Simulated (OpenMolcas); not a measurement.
# Au³⁺ among point charges: CASSCF and CASPT2 levels and susceptibility

How does a field of 6 point charges split the states of Au³⁺, and what χT follows?

Method: state-averaged CASSCF and CASPT2, spin-orbit coupling by RASSI with atomic mean-field integrals. Code: OpenMolcas 26.06.

### 1 What is computed

* Species: Au³⁺ (gold, Z = 79, 76 electrons)
* Basis: ANO-RCC-VDZP [7s6p4d2f], 59 functions
* Scalar Hamiltonian: DKH2, point nucleus
* Inactive shells: 1s 2s 2p 3s 3p 3d 4s 4p 4d 4f 5s 5p
* Active space: 8 electrons in 5 orbitals (5d)
* Some configurations of this space: 5d8
* Orbitals: optimised for each spin and parity, averaged over all roots

The outer shells:

5d8
```
5d [↑↓][↑↓][↑↓][↑ ][↑ ]
```

The ion sits among 6 point charges of -1.36 e arranged as an octahedron (Oh), 1.84 Å from the ion.

Each step is its own input file, run in one work folder so that later steps find the files of earlier ones. Labels, J, g values, rates, χT and fits are worked out afterwards by a script from the matrices that RASSI stores. The input lists half of the charges; inversion (Group=XYZ) makes the rest.

### 2 GATEWAY and SEWARD: basis and integrals

Contents of a.inp:

```
&GATEWAY
Coord
1

Au 0.0 0.0 0.0
Basis=ANO-RCC-VDZP
Group=XYZ
NoMove
AngMom=0.0 0.0 0.0
AMFI
XField
3 Angstrom 0
1.840000 0.000000 0.000000 -1.360000
0.000000 1.840000 0.000000 -1.360000
0.000000 0.000000 1.840000 -1.360000
&SEWARD
```

Started as:

```sh
OMP_NUM_THREADS=1 MOLCAS_MEM=1689 MOLCAS_PROJECT=a pymolcas a.inp > a.log
```

What it wrote:

```text
Basis set label: AU.ANO-RCC...7S6P4D2F.

      Electronic valence basis set:
      ------------------
      Associated Effective Charge  79.000000 au
      Associated Actual Charge     79.000000 au
      Nuclear Model: Point charge

      Shell  nPrim  nBasis  Cartesian Spherical Contaminant
         s      24       7        X
         p      21       6        X
         d      15       4                 X
         f      11       2                 X
                  Relativistic Douglas-Kroll-Hess integrals:
                    - DKH order of Hamiltonian: 2
                    - DKH order of Properties : 0
                  Atomic mean-field integrals
```

### 3 Reference wave functions, triplets of even parity, 10 roots

Contents of a.inp:

```
&RASSCF
FileOrb=start.orb
Symmetry=1
Spin=3
nActEl=8 0 0
Inactive=15 19
Ras2=5 0
CIRoot=10 10 1
SDav=10
CIMx=300
Iter=120 100
PrWF=0.3
OrbListing=Nothing
MaxOrb=0
>>> COPY $Project.JobIph JOB001
```

Started as:

```sh
OMP_NUM_THREADS=1 MOLCAS_MEM=1689 MOLCAS_PROJECT=a pymolcas a.inp > a.log
```

start.orb holds the contracted functions of the basis, ordered by shell, or the orbitals of the step before.

What it wrote, cut to the lines that bear on the results:

```text
[...]
      Number of active orbitals                  5
[...]
      Spin quantum number                      1.0
[...]
      Active orbitals                            5   0
[...]
      Number of CSFs                            10
      Number of root(s) required                10
[...]
      Convergence after  8 iterations
[...]
      Natural orbitals and occupation numbers for root  1
      sym 1:   2.000000   2.000000   1.000000   2.000000   1.000000
      Natural orbitals and occupation numbers for root  2
      sym 1:   1.809485   1.190515   1.809485   2.000000   1.190515
      Natural orbitals and occupation numbers for root  3
      sym 1:   1.188568   1.811432   1.811432   2.000000   1.188568
::    RASSCF root number  1 Total energy: -18998.60678276
::    RASSCF root number  2 Total energy: -18998.56237447
::    RASSCF root number  3 Total energy: -18998.56237447
[...]
::    RASSCF root number  7 Total energy: -18998.53365286
::    RASSCF root number  8 Total energy: -18998.48333315
::    RASSCF root number  9 Total energy: -18998.48333315
::    RASSCF root number 10 Total energy: -18998.48333315
```

### 4 Reference wave functions, singlets of even parity, 15 roots

Contents of a.inp:

```
&RASSCF
FileOrb=start.orb
Symmetry=1
Spin=1
nActEl=8 0 0
Inactive=15 19
Ras2=5 0
CIRoot=15 15 1
SDav=15
CIMx=300
Iter=120 100
PrWF=0.3
OrbListing=Nothing
MaxOrb=0
>>> COPY $Project.JobIph JOB002
```

What it wrote, cut to the lines that bear on the results:

```text
[...]
      Number of active orbitals                  5
[...]
      Spin quantum number                      0.0
[...]
      Active orbitals                            5   0
[...]
      Number of CSFs                            15
      Number of root(s) required                15
[...]
      Convergence after  7 iterations
[...]
      Natural orbitals and occupation numbers for root  1
      sym 1:   1.973107   1.999744   1.024524   1.978101   1.024524
      Natural orbitals and occupation numbers for root  2
      sym 1:   1.994194   1.967557   1.024524   1.989200   1.024524
      Natural orbitals and occupation numbers for root  3
      sym 1:   1.923198   1.078863   1.999875   1.917407   1.080657
::    RASSCF root number  1 Total energy: -18998.53887621
::    RASSCF root number  2 Total energy: -18998.53887621
::    RASSCF root number  3 Total energy: -18998.49841130
[...]
::    RASSCF root number 12 Total energy: -18998.44318731
::    RASSCF root number 13 Total energy: -18998.44318731
::    RASSCF root number 14 Total energy: -18998.44318731
::    RASSCF root number 15 Total energy: -18998.33140979
```

### 5 State interaction with spin-orbit coupling

Contents of a.inp:

```
&RASSI
NrOfJobIphs=2 10 15
1 2 3 4 5 6 7 8 9 10
1 2 3 4 5 6 7 8 9 10 11 12 13 14 15
IphNames
JOB001
JOB002
EJob
SpinOrbit
DIPRint=1.0
SOCoupling=1000.0
Subsets=2
Property=9
'ANGMOM' 1 'ANGMOM' 2 'ANGMOM' 3 'MLTPL  1' 1 'MLTPL  1' 2 'MLTPL  1' 3
'AMFI' 1 'AMFI' 2 'AMFI' 3
SOProperty=3
'ANGMOM' 1 'ANGMOM' 2 'ANGMOM' 3
```

Started as:

```sh
OMP_NUM_THREADS=1 MOLCAS_MEM=1689 MOLCAS_PROJECT=a pymolcas a.inp > a.log
```

What it wrote, cut to the lines that bear on the results:

```text
SPIN-FREE ENERGIES:
  (Shifted by EMIN (a.u.) =     -18998.6067827610)
 SF State       Relative EMIN(au)   Rel lowest level(eV)    D:o, cm**(-1)      L_eff
     1             0.0000000000        0.0000000000              0.0000         3.0
     2             0.0444082926        1.2084112032           9746.4937         3.0
     3             0.0444082926        1.2084112032           9746.4937         3.0
     4             0.0444082926        1.2084112032           9746.4937         3.0
    11             0.0679065471        1.8478312817          14903.7644         2.7
    12             0.0679065471        1.8478312817          14903.7644         2.7
     7             0.0731299048        1.9899660869          16050.1589         2.8
     5             0.0731299048        1.9899660869          16050.1589         2.8
     6             0.0731299048        1.9899660869          16050.1589         2.8
    13             0.1083714639        2.9489377635          23784.7871         2.5
[...]
Eigenvalues of complex Hamiltonian:
   -----------------------------------
  (Shifted by EMIN (a.u.) =     -18998.6067827610)
 SO State       Relative EMIN(au)   Rel lowest level(eV)    D:o, cm**(-1)     J-value
     1            -0.0257947000        0.0000000001              0.0000         3.1
     2            -0.0257947000        0.0000000001              0.0000         2.9
     3            -0.0257947000        0.0000000000              0.0000         3.1
     4             0.0055504777        0.8529457366           6879.4713         3.1
     5             0.0055504777        0.8529457365           6879.4713         2.9
     6             0.0149951343        1.1099479364           8952.3338         2.3
     7             0.0149951343        1.1099479361           8952.3338         3.6
     8             0.0149951343        1.1099479363           8952.3338         3.3
     9             0.0280235126        1.4644681686          11811.7324         3.1
    10             0.0335650265        1.6152604446          13027.9541         1.7
    11             0.0335650265        1.6152604447          13027.9541         2.1
[...]
```

These steps: 4.5 s of run time, 1 thread of Arm Neoverse V2, shared host.

States without spin-orbit coupling:

| state | degeneracy | E (cm-1) | free-ion L (%) |
| --- | --- | --- | --- |
| 3A2 | 1 | 0 | F (100) |
| 3T2 | 3 | 9746 | F (100) |
| 1E | 2 | 14904 | D (72) |
| 3T1 | 3 | 16050 | F (86) |
| 1T2 | 3 | 23785 | D (82) |
| 1A1 | 1 | 24404 | G (94) |
| 3T1 | 3 | 27094 | P (86) |
| 1T1 | 3 | 28361 | G (100) |
| 1E | 2 | 35526 | G (72) |
| 1T2 | 3 | 35905 | G (82) |
| 1A1 | 1 | 60437 | S (94) |

With spin-orbit coupling:

```csv
E (cm-1),Degeneracy,Label,2S+1
0.0,3,T2,3
6879,2,E,3
8952,3,T1,3
11812,1,A1,3
13028,2,E,3
15150,3,T2,3
18211,1,A2,3
21587,3,T1,3
23038,3,T2,3
26218,3,T2,3
29954,1,A1,3
32148,2,E,3
34263,3,T1,3
34300,1,A1,1
34338,2,E,3
36291,3,T1,1
39145,3,T2,1
45234,2,E,1
45800,3,T2,1
71762,1,A1,1
```

Powder χT (cm³ K/mol): 2.34 at 2 K, 2.34 at 5 K, 2.34 at 10 K, 2.34 at 20 K, 2.35 at 50 K, 2.36 at 100 K, 2.37 at 150 K, 2.38 at 200 K, 2.39 at 250 K, 2.40 at 300 K.

A ligand-field fit to the states below 45000 cm-1 gives 10Dq = 9395 cm-1, B = 933 cm-1 and C = 3735 cm-1 (C/B = 4.00), with a deviation of 132 cm-1.

### 6 CASPT2: IPEA 0.25, imaginary shift 0.1 (closed shells correlated: 5s 5p)

Contents of a.inp:

```
>>> COPY JOB001 $Project.JobIph
&CASPT2
Multistate=10 1 2 3 4 5 6 7 8 9 10
NoMult
Frozen=14 16
IPEA=0.25
Imaginary=0.1
MaxIter=60
WThr=0.0 0.3 0.05
PrWF=0.5
NoMix
>>> COPY JOB002 $Project.JobIph
&CASPT2
Multistate=15 1 2 3 4 5 6 7 8 9 10 11 12 13 14 15
NoMult
Frozen=14 16
IPEA=0.25
Imaginary=0.1
MaxIter=60
WThr=0.0 0.3 0.05
PrWF=0.5
NoMix
```

Started as:

```sh
OMP_NUM_THREADS=1 MOLCAS_MEM=1689 MOLCAS_PROJECT=a pymolcas a.inp > a.log
```

What it wrote, cut to the lines that bear on the results:

```text
[...]
      Active orbitals                            5   0
[...]
      E2 (Variational):          -0.2554150470
      Total energy:          -18998.8621978080
[...]
::    CASPT2 Root  1     Total energy: -18998.86219781
::    CASPT2 Root  2     Total energy: -18998.81631267
[...]
::    CASPT2 Root 12     Total energy: -18998.70055417
::    CASPT2 Root 13     Total energy: -18998.70044801
::    CASPT2 Root 14     Total energy: -18998.70059690
::    CASPT2 Root 15     Total energy: -18998.60749796
```

This run took 1.8 s in all on 1 thread of Arm Neoverse V2, shared host.

SS-CASPT2: lowest energy less the reference's lowest, -0.2554 hartree; reference weights 0.941 to 0.948.

States without spin-orbit coupling:

| state | degeneracy | E (cm-1) | free-ion L (%) |
| --- | --- | --- | --- |
| 3A2 | 1 | 0 | F (100) |
| 3T2 | 3 | 10180 | F (100) |
| 1E | 2 | 13044 | D (72) |
| 3T1 | 3 | 16339 | F (86) |
| 1T2 | 3 | 22209 | D (82) |
| 1A1 | 1 | 22676 | G (94) |
| 3T1 | 3 | 26294 | P (86) |
| 1T1 | 3 | 27311 | G (100) |
| 1E | 2 | 35183 | G (72) |
| 1T2 | 3 | 35481 | G (82) |
| 1A1 | 1 | 55900 | S (94) |

With spin-orbit coupling:

```
E (cm-1)  Degeneracy  Label  2S+1
       0           3     T2     3
    6810           2      E     3
    9180           3     T1     3
   11770           1     A1     3
   12200           2      E     3
   14900           3     T2     3
   18580           1     A2     3
   21840           3     T1     3
   22270           3     T2     3
   26260           3     T2     3
   28470           1     A1     1
   31120           2      E     3
   32790           1     A1     1
   33380           3     T1     3
   33970           2      E     3
   35310           3     T1     3
   38260           3     T2     1
   44930           2      E     1
   45190           3     T2     1
   67760           1     A1     1
```

Powder χT (cm³ K/mol): 2.31 at 2 K, 2.31 at 5 K, 2.31 at 10 K, 2.31 at 20 K, 2.32 at 50 K, 2.33 at 100 K, 2.34 at 150 K, 2.35 at 200 K, 2.36 at 250 K, 2.37 at 300 K.

A ligand-field fit to the states below 45000 cm-1 gives 10Dq = 10154 cm-1, B = 835 cm-1 and C = 3466 cm-1 (C/B = 4.15), with a deviation of 285 cm-1.

### 7 The methods side by side

A. CASSCF
B. SS-CASPT2, IPEA 0.25, imaginary shift 0.1 (closed shells correlated: 5s 5p)

| method | ground state | first state of that spin (cm-1) | first gap with spin-orbit (cm-1) | χT at 300 K |
| --- | --- | --- | --- | --- |
| A | 3A2 | 3T2 9746 | 6879.5 | 2.40 |
| B | 3A2 | 3T2 10180 | 6807.7 | 2.37 |

### 8 What came out

| quantity | value |
| --- | --- |
| method | SS-CASPT2, IPEA 0.25, imaginary shift 0.1 (closed shells correlated: 5s 5p) |
| spin-free ground state | 3A2, 1-fold in its orbital part |
| first state of the same spin within the active space | 3T2 at 10200 cm⁻¹ |
| lowest level | 3-fold T2 |
| next level | 6807.7 cm⁻¹ |
| χT at 300 K | 2.37 cm³ K/mol |
| effective moment at 300 K | 4.36 μB |

Cost by method:

| method | time of its own steps | time with the reference |
| --- | --- | --- |
| A. CASSCF | 4.5 s | 4.5 s |
| B. SS-CASPT2, IPEA 0.25, imaginary shift 0.1, +5s 5p | 1.8 s | 6.3 s |

Times are of one thread on a shared host.

**Reading.** The spin-free ground state (3A2) comes to 100 % from free-ion F terms and keeps the highest spin of the shell. χT at 300 K is 2.37, against 1.00 cm³ K/mol for the spin alone, so orbital moment adds to it. A ligand-field fit to the states below 45000 cm-1 gives 10Dq = 10154 cm-1, B = 835 cm-1 and C = 3466 cm-1 (C/B = 4.15), with a deviation of 285 cm-1. CASPT2 does not keep the components of a term degenerate, and the means are used. The field of point charges can differ much from that of real complexes. Point charges carry no covalency, so the field is a model and not that of real ligands.
